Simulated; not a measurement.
# CH₈BGeN: a spread of methods and bases, part 2 of 2

Gaussian basis; the settings change from run to run. The steps go on from the part before.

**7. SVWN5/6-31G**

The input, in.yaml:

```yaml
crystal:
  periodic: [false, false, false]
  atoms:
    - {symbol: B, position_ang: [0.760181, 1.057548, 1.030519]}
    - {symbol: N, position_ang: [0.039857, 0.171664, 0.238788]}
    - {symbol: C, position_ang: [-1.309935, -0.254698, 0.566860]}
    - {symbol: Ge, position_ang: [0.746271, -0.550954, -1.323937]}
    - {symbol: H, position_ang: [1.870598, 1.370869, 0.705522]}
    - {symbol: H, position_ang: [0.255230, 1.493496, 2.028957]}
    - {symbol: H, position_ang: [-1.630769, 0.220621, 1.494782]}
    - {symbol: H, position_ang: [-1.364152, -1.340716, 0.699525]}
    - {symbol: H, position_ang: [-2.017927, 0.018982, -0.222974]}
    - {symbol: H, position_ang: [0.744768, -2.084234, -1.183285]}
    - {symbol: H, position_ang: [2.160283, -0.000245, -1.509584]}
    - {symbol: H, position_ang: [-0.177305, -0.157431, -2.491372]}
basis:
  gaussian: {orbitals: 6-31G}
hamiltonian: {xc: {name: SVWN5}}
output: {forces: true}
```

The run is started by

```sh
> dft run in.yaml --threads 2 --pin off --events-out ev --progress --plain --max-ram 31744MiB --backend cpu
```

The log of the run, shortened:

```text
Functional definition: SVWN5
  name "SVWN5"
  cite "Dirac, Proc. Camb. Phil. Soc. 26, 376 (1930) doi:10.1017/S0305004100016108"
  cite "Slater, Phys. Rev. 81, 385 (1951) doi:10.1103/PhysRev.81.385"
  cite "Vosko, Wilk & Nusair, Can. J. Phys. 58, 1200 (1980) doi:10.1139/p80-159"
[...]
891 factors; integrals over basis functions are off by at most 4.3e-4 eV
[...]
mean field -59724.73904281 eV, -2194.8436769413 hartree, gradient 7.1e-5 eV, S^2 0.000000; 0 other end points of the search recorded, 0 dependent functions left out
[...]
reference -59724.73907800 eV, -2194.8436782343 hartree; 29, 29 occupied and 43, 43 virtual orbitals, 891 factors
Total energy: -59724.73907800 eV, -2194.8436782343 hartree
Atom 0 at     0.760181     1.057548     1.030519 Å, force     0.125023    -0.004839    -0.090801 eV/Å
Atom 1 at     0.039857     0.171664     0.238788 Å, force     0.016328    -0.092709    -0.150289 eV/Å
Atom 2 at    -1.309935    -0.254698     0.566860 Å, force     0.262155     0.021966    -0.152536 eV/Å
Atom 3 at     0.746271    -0.550954    -1.323937 Å, force    -0.048176     0.136399     0.234168 eV/Å
Atom 4 at     1.870598     1.370869     0.705522 Å, force     0.225036     0.059879    -0.072348 eV/Å
Atom 5 at     0.255230     1.493496     2.028957 Å, force    -0.134259     0.064041     0.187854 eV/Å
Atom 6 at    -1.630769     0.220621     1.494782 Å, force    -0.105631     0.205876     0.377925 eV/Å
Atom 7 at    -1.364152    -1.340716     0.699525 Å, force    -0.024751    -0.444885     0.053352 eV/Å
Atom 8 at    -2.017927     0.018982    -0.222974 Å, force    -0.291326     0.109721    -0.323107 eV/Å
Atom 9 at     0.744768    -2.084234    -1.183285 Å, force    -0.015611    -0.121441     0.006784 eV/Å
Atom 10 at     2.160283    -0.000245    -1.509584 Å, force     0.073740     0.047502     0.017658 eV/Å
Atom 11 at    -0.177305    -0.157431    -2.491372 Å, force    -0.082527     0.018491    -0.088659 eV/Å
Dipole moment:    -0.228562    -0.278799    -0.248242 e Å
```

Run time: 1.4 s. Hardware: 2 threads of AMD EPYC 7R13, shared host.

Largest force 0.449 eV/Å, dipole 2.10 D.

**8. PBEsol/x2c-TZVPPall**

Options: coordinates scaled by 0.92, density fitting with def2-universal-jkfit, a grid of angular degree 47.

The input, in.yaml:

```yaml
crystal:
  periodic: [false, false, false]
  atoms:
    - {symbol: B, position_ang: [0.699367, 0.972944, 0.948078]}
    - {symbol: N, position_ang: [0.036669, 0.157931, 0.219685]}
    - {symbol: C, position_ang: [-1.205141, -0.234322, 0.521511]}
    - {symbol: Ge, position_ang: [0.686569, -0.506877, -1.218022]}
    - {symbol: H, position_ang: [1.720950, 1.261200, 0.649080]}
    - {symbol: H, position_ang: [0.234811, 1.374016, 1.866640]}
    - {symbol: H, position_ang: [-1.500307, 0.202971, 1.375200]}
    - {symbol: H, position_ang: [-1.255020, -1.233459, 0.643563]}
    - {symbol: H, position_ang: [-1.856493, 0.017463, -0.205136]}
    - {symbol: H, position_ang: [0.685187, -1.917495, -1.088622]}
    - {symbol: H, position_ang: [1.987460, -0.000226, -1.388817]}
    - {symbol: H, position_ang: [-0.163121, -0.144837, -2.292063]}
basis:
  gaussian: {orbitals: x2c-TZVPPall, fitting: {mean_field: def2-universal-jkfit}, final_grid: {core_spheres: 20, valence_spheres: 16, degree: 47}}
hamiltonian: {xc: {name: PBEsol}}
```

Same command.

The log of the run:

```text
Functional definition: PBEsol
  name "PBEsol"
  cite "Perdew et al., Phys. Rev. Lett. 100, 136406 (2008) doi:10.1103/PhysRevLett.100.136406"
  cite "Perdew, Burke & Ernzerhof, Phys. Rev. Lett. 77, 3865 (1996) doi:10.1103/PhysRevLett.77.3865"
  parent pbesol
  exchange = pbesol_x
  correlation = pbesol_c
637 factors; integrals over basis functions are off by at most 9.8e-1 eV
mean field evaluation 1: about -60361.3509 eV, gradient 8.6e1 eV
mean field evaluation 2: about -60313.1939 eV, gradient 1.6e2 eV
mean field evaluation 4: about -60375.6131 eV, gradient 1.6e1 eV
mean field evaluation 8: about -60376.0720 eV, gradient 2.9e-1 eV
mean field evaluation 16: about -60376.0721 eV, gradient 5.0e-5 eV
mean field -60376.07213224 eV, -2218.7797264882 hartree, gradient 5.0e-5 eV, S^2 0.000000; 0 other end points of the search recorded, 0 dependent functions left out
reference -60376.07217947 eV, -2218.7797282241 hartree; 29, 29 occupied and 224, 224 virtual orbitals, 637 factors
Total energy: -60376.07217947 eV, -2218.7797282241 hartree
Relativity: scalar
```

It took 4.4 s on 2 threads of AMD EPYC 7R13, shared host; peak memory 0.4 GiB.

**9. CCSD/def2-TZVP**

This run has atoms shaken by 0.15 Å, relativity set to none, 1 DIIS vectors.

The input, in.yaml:

```yaml
crystal:
  periodic: [false, false, false]
  atoms:
    - {symbol: B, position_ang: [0.825522, 1.205763, 1.094860]}
    - {symbol: N, position_ang: [-0.178758, 0.200049, 0.198222]}
    - {symbol: C, position_ang: [-1.203550, -0.257610, 0.611923]}
    - {symbol: Ge, position_ang: [0.689993, -0.558635, -1.244685]}
    - {symbol: H, position_ang: [2.163832, 1.480797, 0.833547]}
    - {symbol: H, position_ang: [0.399911, 1.649039, 1.999177]}
    - {symbol: H, position_ang: [-1.645765, 0.478659, 1.888318]}
    - {symbol: H, position_ang: [-1.509378, -1.443089, 0.679185]}
    - {symbol: H, position_ang: [-1.808804, -0.097211, 0.161974]}
    - {symbol: H, position_ang: [0.850746, -2.040622, -1.253553]}
    - {symbol: H, position_ang: [2.105379, 0.221981, -1.701032]}
    - {symbol: H, position_ang: [-0.406705, -0.240490, -2.435432]}
basis:
  gaussian: {orbitals: def2-TZVP}
hamiltonian: {xc: {name: HF}, pseudopotentials: {relativity: none}}
correlation: {method: ccsd, diis_vectors: 1}
```

The run is started by

```sh
> dft run in.yaml --threads 2 --pin off --events-out ev --progress --plain --max-ram 31744MiB --backend cuda --devices 0, --max-vram 18GiB
```

The log of the run, shortened:

```text
Functional definition: HF
  name "HF"
  cite "Fock, Z. Phys. 61, 126 (1930) doi:10.1007/BF01340294"
  parent pbe
[...]
1319 factors; integrals over basis functions are off by at most 9.9e-4 eV
[...]
mean field -59776.53479724 eV, -2196.7471358080 hartree, gradient 3.3e-6 eV, S^2 0.000000; 0 other end points of the search recorded, 0 dependent functions left out
12 core orbitals not correlated: weight in the atoms' cores, before any rotation towards them, 1.000 or more for the frozen orbitals, at most 0.000 for the correlated occupied ones
reference -59776.53479724 eV, -2196.7471358080 hartree; 17, 17 occupied and 160, 160 virtual orbitals, 1319 factors
second order -20.23706205 eV of doubles, -0.00000000 eV of singles
cycle   1  -20.60627423 eV  change   -3.7e-1 eV  update   1.3e-1
[...]
cycle  15  -21.51406205 eV  change    1.6e-5 eV  update   1.1e-5
Total energy: -59798.04885929 eV, -2197.5377630056 hartree
```

It took 4.4 s on 1 × H100 (card shared with other runs) with 2 threads of AMD EPYC 7R13, shared host; peak host memory 0.79 GiB.

T1 0.019.

**10. wB97X/cc-pVTZ-DK**

Set apart from the defaults: multiplicity 3, high accuracy.

The input, in.yaml:

```yaml
crystal:
  periodic: [false, false, false]
  atoms:
    - {symbol: B, position_ang: [0.760181, 1.057548, 1.030519]}
    - {symbol: N, position_ang: [0.039857, 0.171664, 0.238788]}
    - {symbol: C, position_ang: [-1.309935, -0.254698, 0.566860]}
    - {symbol: Ge, position_ang: [0.746271, -0.550954, -1.323937]}
    - {symbol: H, position_ang: [1.870598, 1.370869, 0.705522]}
    - {symbol: H, position_ang: [0.255230, 1.493496, 2.028957]}
    - {symbol: H, position_ang: [-1.630769, 0.220621, 1.494782]}
    - {symbol: H, position_ang: [-1.364152, -1.340716, 0.699525]}
    - {symbol: H, position_ang: [-2.017927, 0.018982, -0.222974]}
    - {symbol: H, position_ang: [0.744768, -2.084234, -1.183285]}
    - {symbol: H, position_ang: [2.160283, -0.000245, -1.509584]}
    - {symbol: H, position_ang: [-0.177305, -0.157431, -2.491372]}
basis:
  gaussian: {orbitals: cc-pVTZ-DK}
magnetization: {spin_polarized: true, initial_magnetization: 2}
hamiltonian: {xc: {name: wB97X}}
accuracy: high
output: {forces: true}
```

The run is started by

```sh
> dft run in.yaml --threads 2 --pin off --events-out ev --progress --plain --max-ram 31744MiB --backend cpu
```

The log of the run, shortened:

```text
Functional definition: wB97X
  name "wB97X"
  cite "Chai & Head-Gordon, J. Chem. Phys. 128, 084106 (2008) doi:10.1063/1.2834918"
  cite "Becke, J. Chem. Phys. 107, 8554 (1997) doi:10.1063/1.475007"
[...]
  # The coefficients of nought are those of the uniform gas.
[...]
      + exact_x_lr(omega)
[...]
      + integral(e_c_pw_opposite_spin*poly(b97_u_opposite, 1, cos1, cos2, cos3, cos4))
4387 factors; integrals over basis functions are off by at most 4.5e-9 eV
540 factors; integrals over basis functions are off by at most 2.3e-9 eV
[...]
mean field -60443.95759641 eV, -2221.2744712821 hartree, gradient 8.9e-8 eV, S^2 2.008844; 4 other end points of the search recorded, 0 dependent functions left out
[...]
reference -60443.95759325 eV, -2221.2744711660 hartree; 30, 28 occupied and 215, 217 virtual orbitals, 4387 factors
Total energy: -60443.95759325 eV, -2221.2744711660 hartree
[...]
Atom 2 at    -1.309935    -0.254698     0.566860 Å, force     0.474033     0.544229     0.469862 eV/Å
Atom 3 at     0.746271    -0.550954    -1.323937 Å, force     0.775727    -0.319136    -1.016609 eV/Å
Atom 4 at     1.870598     1.370869     0.705522 Å, force    -0.082601    -0.150689    -0.163124 eV/Å
Atom 5 at     0.255230     1.493496     2.028957 Å, force    -0.132750    -0.140594    -0.111907 eV/Å
Atom 6 at    -1.630769     0.220621     1.494782 Å, force     0.146206     0.010332    -0.089146 eV/Å
Atom 7 at    -1.364152    -1.340716     0.699525 Å, force     0.160878    -0.046042    -0.162262 eV/Å
Atom 8 at    -2.017927     0.018982    -0.222974 Å, force     0.153081    -0.028803    -0.173161 eV/Å
Atom 9 at     0.744768    -2.084234    -1.183285 Å, force    -0.096784     0.310425     0.141888 eV/Å
Atom 10 at     2.160283    -0.000245    -1.509584 Å, force    -0.352367    -0.098768     0.103464 eV/Å
Atom 11 at    -0.177305    -0.157431    -2.491372 Å, force     0.050761     0.002856     0.351694 eV/Å
Dipole moment:    -0.676090    -0.870915    -0.801124 e Å
```

Wall time 2.3 min (2 threads of AMD EPYC 7R13, shared host); peak memory 3 GiB.

Largest force 8.237 eV/Å, dipole 6.55 D, ⟨S²⟩ 2.009.

**11. All runs side by side**

```csv
level,charge,multiplicity,geometry,functions,energy (eV),time
CAM-B3LYP/def2-SVP,0,1,relaxed,114,-59844.506,2.1 s
wB97/aug-cc-pVDZ,0,1,relaxed,177,-59855.386,10 s
PBE-QIDH/def2-mTZVPP,1,2,relaxed,138,-59821.780,25 s
B97M-V/def2-TZVPP,0,1,"relaxed, point charge",253,-59843.292,10 s
PBEsol/def2-SVPD,-1,2,scaled,162,-59770.408,17 s
SVWN5/6-31G,0,1,relaxed,72,-59724.739,1.4 s
PBEsol/x2c-TZVPPall,0,1,scaled,253,-60376.072,4.4 s
CCSD/def2-TZVP,0,1,shaken,189,-59798.049,4.4 s
wB97X/cc-pVTZ-DK,0,3,relaxed,245,-60443.958,2.3 min
```

**12. Outcome**

What follows sums up all 2 parts.

| quantity | value |
| --- | --- |
| runs | 9 |
| quickest | SVWN5/6-31G, 1.4 s |
| slowest | wB97X/cc-pVTZ-DK, 2.3 min |
| spread of total energies, same state and geometry | 130.6 eV |
| dipole, same state and geometry | 1.65 to 2.10 D |

In words: wB97X/cc-pVTZ-DK took 100 times as long as SVWN5/6-31G. The jobs differ in tasks and options as well as level. At the PBE0-D4/def2-TZVP geometry and in the same state, runs without warnings or point charges leave forces up to 0.45 eV/Å (SVWN5/6-31G).
